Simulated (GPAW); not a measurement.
# MnRu (P-6m2) in GPAW: a series of runs

One crystal, MnRu, is run at these levels: LDA; tasks: single point.

Program: GPAW 26.7.0. These are calculated values, not measurements. Logs are shortened: lines on timing, memory, paths and dates and some standing lists are left out, and cuts for length are marked. The log counts tension as positive stress, the text compression.

## (1) The crystal as given

Symmetry: P-6m2, No. 187, hexagonal system. Conventional cell: a = 2.625 Å, b = 2.625 Å, c = 4.066 Å, α = 90.00°, β = 90.00°, γ = 120.00°. Around Ru (site symmetry -6m2) lie 6 Mn at 2.54 Å and 6 Ru at 2.63 Å. Around Mn (site symmetry -6m2) lie 6 Ru at 2.54 Å and 6 Mn at 2.63 Å.

The cell comes from a database or a generator and needn't be the stable form of this composition.

## (2) Single point, LDA, collinear spin, ferromagnetic start

File run.py:

```python
from ase import Atoms
from ase.dft.bandgap import bandgap
from ase.io import write
from ase.units import GPa
from gpaw import GPAW, PW

atoms = Atoms(['Ru', 'Mn'],
              cell=[[2.6252191426, 0.0, 0.0],
                    [-1.3126095713, 2.273506468, 0.0],
                    [0.0, 0.0, 4.06550715]],
              scaled_positions=[[0.3333333333, 0.6666666667, 0.0],
                                [0.6666666667, 0.3333333333, 0.5]],
              pbc=True)
atoms.set_initial_magnetic_moments([2.0, 5.0])

calc = GPAW(mode=PW(450),
            xc='LDA',
            kpts={'size': (9, 9, 5), 'gamma': True},
            occupations={'name': 'fermi-dirac', 'width': 0.05},
            nbands=29,
            maxiter=120,
            txt='gpaw.txt')
atoms.calc = calc
energy = atoms.get_potential_energy()
forces = atoms.get_forces()
stress = atoms.get_stress()
calc.write('gs.gpw')
write('result.traj', atoms)
print(f'Energy: {energy:.6f} eV')
print('Forces (eV/A):')
print(forces.round(4))
print('Stress (GPa):', (stress / GPa).round(3))
print('Moments:', calc.get_magnetic_moments().round(3))
print('Fermi level:', round(calc.get_fermi_level(), 4), 'eV')
print(f'Gap: {bandgap(calc)[0]:.4f} eV, direct: {bandgap(calc, direct=True)[0]:.4f} eV')
```

Potentials or basis: the program's PAW data sets (release 1.2.1) made for this functional, pw.

Command:

```
> OMP_NUM_THREADS=1 python run.py
```

gpaw.txt:

```text
__  _  _
 | _ |_)|_||  |
 |__||  | ||/\| - 26.7.0

Input parameters:
  mode=PW(ecut=450.00000000000006),
  kpts=MonkhorstPack(size=(9, 9, 5), gamma=True),
  maxiter=120,
  nbands=29,
  occupations=Occupations(name='fermi-dirac', width=0.05),
  xc=XC(name='LDA')

Diagonalizing LCAO Hamiltonian
Converting LCAO to pw mode

          Mn

        Ru

Atoms  # Å, Bohr magnetons
|   | symbol |         x |        y |        z |    initial magnetic moments |
|---|--------|-----------|----------|----------|-----------------------------|
| 0 |     Ru | -0.000000 | 1.515671 | 0.000000 | ( 0.0000,  0.0000,  2.0000) |
| 1 |     Mn |  1.312610 | 0.757835 | 2.032754 | ( 0.0000,  0.0000,  5.0000) |

Unit cell  # Å
| periodic |         x |        y |        z |  lengths |     angles |
|----------|-----------|----------|----------|----------|------------|
|      yes |  2.625219 | 0.000000 | 0.000000 | 2.625219 |  90.000000 |
|      yes | -1.312610 | 2.273506 | 0.000000 | 2.625219 |  90.000000 |
|      yes |  0.000000 | 0.000000 | 4.065507 | 4.065507 | 120.000000 |

Number of symmetries: 12
Symmetry operations  # r_c * U_cc + t_c -> r_c
|    | kind |            matrix            |
|----|------|------------------------------|
|  0 |  σ   |  1, 1, 0,  0,-1, 0,  0, 0, 1 |
|  1 |  C2  |  1, 1, 0,  0,-1, 0,  0, 0,-1 |
|  2 |  E   |  1, 0, 0,  0, 1, 0,  0, 0, 1 |
|  3 |  σ   |  1, 0, 0,  0, 1, 0,  0, 0,-1 |
|  4 |  C3  |  0, 1, 0, -1,-1, 0,  0, 0, 1 |
|  5 |  S3  |  0, 1, 0, -1,-1, 0,  0, 0,-1 |
|  6 |  σ   |  0,-1, 0, -1, 0, 0,  0, 0, 1 |
|  7 |  C2  |  0,-1, 0, -1, 0, 0,  0, 0,-1 |
|  8 |  σ   | -1, 0, 0,  1, 1, 0,  0, 0, 1 |
|  9 |  C2  | -1, 0, 0,  1, 1, 0,  0, 0,-1 |
| 10 |  C3  | -1,-1, 0,  1, 0, 0,  0, 0, 1 |
| 11 |  S3  | -1,-1, 0,  1, 0, 0,  0, 0,-1 |

BZ-sampling:
  Number of BZ points: 405
  Number of IBZ points: 36

  Monkhorst-Pack size: [9, 9, 5]
  Monkhorst-Pack shift: [0, 0, 0]

K-points  # in reciprocal-cell coordinates
|     |                                coordinates |     weight |
|-----|--------------------------------------------|------------|
|   0 | (  0.00000000,   0.00000000,   0.00000000) | 0.00246914 |
|   1 | (  0.00000000,   0.00000000,   0.20000000) | 0.00493827 |
|   2 | (  0.00000000,   0.00000000,   0.40000000) | 0.00493827 |
|   3 | (  0.11111111,   0.00000000,   0.00000000) | 0.01481481 |
|   4 | (  0.11111111,   0.00000000,   0.20000000) | 0.02962963 |
|   5 | (  0.11111111,   0.00000000,   0.40000000) | 0.02962963 |
|   6 | (  0.22222222,  -0.11111111,   0.00000000) | 0.01481481 |
|   7 | (  0.22222222,  -0.11111111,   0.20000000) | 0.02962963 |
|   8 | (  0.22222222,  -0.11111111,   0.40000000) | 0.02962963 |
|   9 | (  0.22222222,   0.00000000,   0.00000000) | 0.01481481 |
| ... |                                            |            |
|  35 | (  0.44444444,   0.44444444,   0.40000000) | 0.02962963 |

Plane wave coefficients: 548
Cutoff: 450.00000000000006 eV

Spin-components: 2 (collinear spins)
Bands:           29
Projectors:      12
Spin-degeneracy: 1
Datatype:        complex128

Parallelization:
  kpt:    1
  domain: 1
  band:   1

Density:
  Valence electrons: 31.0
  Components: 2
  Grid points: [14 14 20]
  Charge: 0.0  # |e|

Potential:
  Grid points: [14 14 20]

species:
  Ru:
    name:    Ruthenium
    Z:       44.0
    valence: 16
    core:    28
    charge:  0.0  # [|e|]
    compensation charges:
      type: gauss
      rc: 0.39  # [Å]
      lmax: 2
    cutoffs:
      filter: 2.16  # [Å]
      core: 1.30  # [Å]
    projectors
    | kind |    occ | energy [eV] | rcut [Å] |
    |------|--------|-------------|----------|
    |   4s |  2.000 |     -76.385 |    1.281 |
    |   5s |  1.000 |      -4.507 |    1.281 |
    |   4p |  6.000 |     -46.536 |    1.286 |
    |   5p |  0.000 |      -1.033 |    1.286 |
    |   4d |  7.000 |      -5.402 |    1.254 |
    |    d |        |      21.810 |    1.254 |

    Using partial waves for Ru as LCAO basis

  Mn:
    name:    Manganese
    Z:       25.0
    valence: 15
    core:    10
    charge:  0.0  # [|e|]
    compensation charges:
      type: gauss
      rc: 0.38  # [Å]
      lmax: 2
    cutoffs:
      filter: 2.14  # [Å]
      core: 0.86  # [Å]
    projectors
    | kind |    occ | energy [eV] | rcut [Å] |
    |------|--------|-------------|----------|
    |   3s |  2.000 |     -85.387 |    1.275 |
    |   4s |  2.000 |      -5.282 |    1.275 |
    |   3p |  6.000 |     -54.493 |    1.281 |
    |   4p |  0.000 |      -1.471 |    1.281 |
    |   3d |  5.000 |      -7.009 |    1.138 |
    |    d |        |      20.203 |    1.138 |

    Using partial waves for Mn as LCAO basis

Reference energy: -154578.886929  # eV

eigensolver:
  PPCG
  Converge bands: occupied
  niter=2

density mixing:
  MSR1-Mixer
  Pratt-step length: 0.05
  Maximum mixing coefficient: 0.75
  Old densities: 10
  SVD Regularization: 0.005
  Good broyden scale: 1.0
  Trust region scale: 1.0
  Backstep threshold: 4.0
  History deletion threshold: 6.0
  Fourier metric: weight=20.0, sigma=0.015

occupation numbers:
  Fermi-Dirac:
    width: 0.0500  # eV

poisson solver:
  ecut: 3600.0000000000005  # eV

xc functional:
  name: None

convergence criteria:
- Maximum [total energy] change in last 3 cyles: 0.0005 eV / valence electron
- Maximum integral of absolute [dens]ity change: 0.0001 electrons / valence electron
- Maximum integral of absolute [eigenst]ate change: 4e-08 eV^2 / valence electron
maximum number of iterations: 120

SCF iterations
|iter     | |      energy | eigst |  dens |  magmom |
|---------|-|-------------|-------|-------|---------|
|iter:   1| |  -19.993672 | -0.07 |       |  +7.0038|
|iter:   2| |  -19.937328 | -2.98 | -0.84 |  +6.8345|
|iter:   3| |  -20.748579 | -2.75 | -0.89 |  +5.2854|
|iter:   4| |  -21.352785 | -2.88 | -0.99 |  +3.1729|
|iter:   5| |  -21.865864 | -2.75 | -1.14 |  +1.3323|
|iter:   6| |  -22.354985 | -2.41 | -1.17 |  -0.4317|
|iter:   7| |  -21.793665 | -2.72 | -1.04 |  -0.2077|
|iter:   8| |  -21.766377 | -3.57 | -1.49 |  +0.7819|
|iter:   9| |  -21.779339 | -3.77 | -1.85 |  +0.4020|
|iter:  10| |  -21.778772c| -5.05 | -2.36 |  +0.3058|
|iter:  11| |  -21.778307c| -5.35 | -2.60 |  +0.2666|
|iter:  12| |  -21.778050c| -6.29 | -3.01 |  +0.2272|
|iter:  13| |  -21.777836c| -6.60 | -3.39 |  +0.2045|
|iter:  14| |  -21.777719c| -7.11 | -3.78 |  +0.1940|
|iter:  15| |  -21.777646c| -7.73c| -4.20c|  +0.1872|

Converged in 15 steps
Energy contributions relative to reference atoms: (reference = -154578.886929)

Energy contributions:
  Kinetic:          -5.223709
  Coulomb:           0.852578
  Zero:             -0.053814
  External:          0.000000
  Xc:              -17.340495
  Entropy:          -0.024412
  Spinorbit:         0.000000
  ----------------------------
  Free energy:     -21.789851
  Extrapolated:    -21.777646

dipole moment: (-1.081980, 0.624682, -14.319995)  # |e|*Ang

Total magnetic moment: (0.000000, 0.000000, 0.187198)

Local magnetic moments
|        x |        y |        z |
|----------|----------|----------|
| 0.000000 | 0.000000 | 0.001281 |  # Ru   0
| 0.000000 | 0.000000 | 0.177766 |  # Mn   1

Fermi level: 11.864
Eigenvalues  # (at kpt = [0.000, 0.000, 0.000])
| band index |      eig [eV] | occ [0-1] |      eig [eV] | occ [0-1] |
|------------|---------------|-----------|---------------|-----------|
|          0 |       -66.612 |     1.000 |       -66.420 |     1.000 |
|        ... |               |           |               |           |
|          9 |         6.229 |     1.000 |         6.256 |     1.000 |
|         10 |         9.536 |     1.000 |         9.547 |     1.000 |
|         11 |         9.536 |     1.000 |         9.547 |     1.000 |
|         12 |        10.626 |     1.000 |        10.738 |     1.000 |
|         13 |        11.077 |     1.000 |        11.157 |     1.000 |
|         14 |        11.077 |     1.000 |        11.157 |     1.000 |
|         15 |        11.099 |     1.000 |        11.248 |     1.000 |
|         16 |        11.099 |     1.000 |        11.248 |     1.000 |
|         17 |        13.337 |     0.000 |        13.377 |     0.000 |
|         18 |        13.337 |     0.000 |        13.430 |     0.000 |
|         19 |        13.351 |     0.000 |        13.430 |     0.000 |
|         20 |        22.317 |     0.000 |        22.373 |     0.000 |
|         21 |        28.392 |     0.000 |        28.401 |     0.000 |
|         22 |        33.056 |     0.000 |        33.067 |     0.000 |
|         23 |        33.716 |     0.000 |        33.739 |     0.000 |
|         24 |        35.344 |     0.000 |        35.393 |     0.000 |
|        ... |               |           |               |           |
|         28 |        37.629 |     0.000 |        37.684 |     0.000 |

No gap
No difference between direct/indirect transitions

Forces  # eV/Ang
|        x |        y |       z |
|----------|----------|---------|
| -0.00000 | -0.00000 | 0.00000 |  # Ru   0
| -0.00000 |  0.00000 | 0.00000 |  # Mn   1

Stress tensor  # eV/Ang^3
|        x |        y |        z |
|----------|----------|----------|
| 0.082516 | 0.000000 | 0.000000 |
| 0.000000 | 0.082516 | 0.000000 |
| 0.000000 | 0.000000 | 0.075732 |

# Writing to gs.gpw (mode='')
```

Run time: 35 s. Hardware: 1 thread of Arm Neoverse V1, shared host; peak memory 0.15 GiB.

Results:

* Free energy: -21.7899 eV
* Pressure: -12.9 GPa
* Band gap on the k mesh: none (metal or under the smearing width)
* Net moment: 0.19 μB per cell
* Site moments: Ru +0.00; Mn +0.18 μB

Caveat: the cutoff is short for stress and forces, so pressures can be off by a GPa or more; the moment fell far below its start of 5 μB, so a state of higher moment may lie lower in energy.

## (3) Single point, LDA, collinear spin, ferromagnetic start

run.py: that of step 2 with these lines changed.

```diff
@@ -1,4 +1,4 @@
-from ase import Atoms
 from ase.dft.bandgap import bandgap
 from ase.io import write
+from ase.spacegroup import crystal
 from ase.units import GPa
@@ -6,12 +6,13 @@
 
-atoms = Atoms(['Ru', 'Mn'],
-              cell=[[2.6252191426, 0.0, 0.0],
-                    [-1.3126095713, 2.273506468, 0.0],
-                    [0.0, 0.0, 4.06550715]],
-              scaled_positions=[[0.3333333333, 0.6666666667, 0.0],
-                                [0.6666666667, 0.3333333333, 0.5]],
-              pbc=True)
+# Ru 1a
+# Mn 1d
+atoms = crystal(['Ru', 'Mn'],
+                basis=[[0.0, 0.0, 0.0],
+                       [0.3333333333, 0.6666666667, 0.5]],
+                spacegroup=187, setting=1,  # P-6m2
+                cellpar=[2.62521914, 2.62521914, 4.06550715, 90.0, 90.0, 120.0],
+                primitive_cell=True)
 atoms.set_initial_magnetic_moments([2.0, 5.0])
 
-calc = GPAW(mode=PW(450),
+calc = GPAW(mode=PW(400),
             xc='LDA',
```

Potentials or basis: the program's PAW data sets (release 1.2.1) made for this functional, pw.

Command:

```
> OMP_NUM_THREADS=1 python run.py
```

It took 28 s on 1 thread of Arm Neoverse V2, shared host; peak memory 0.15 GiB.

The run converged, but some of its settings lie outside the range that counts as converged, so its numbers aren't taken as properties of the crystal.

Results:

```yaml
Free_energy: -21.7294 eV
Pressure: -14.4 GPa
Band_gap_on_the_k_mesh: none (metal or under the smearing width)
Net_moment: 0.19 μB per cell
Site_moments: Ru +0.00; Mn +0.18 μB
```

Caveat: the cutoff is short for stress and forces, so pressures can be off by a GPa or more; the moment fell far below its start of 5 μB, so a state of higher moment may lie lower in energy.
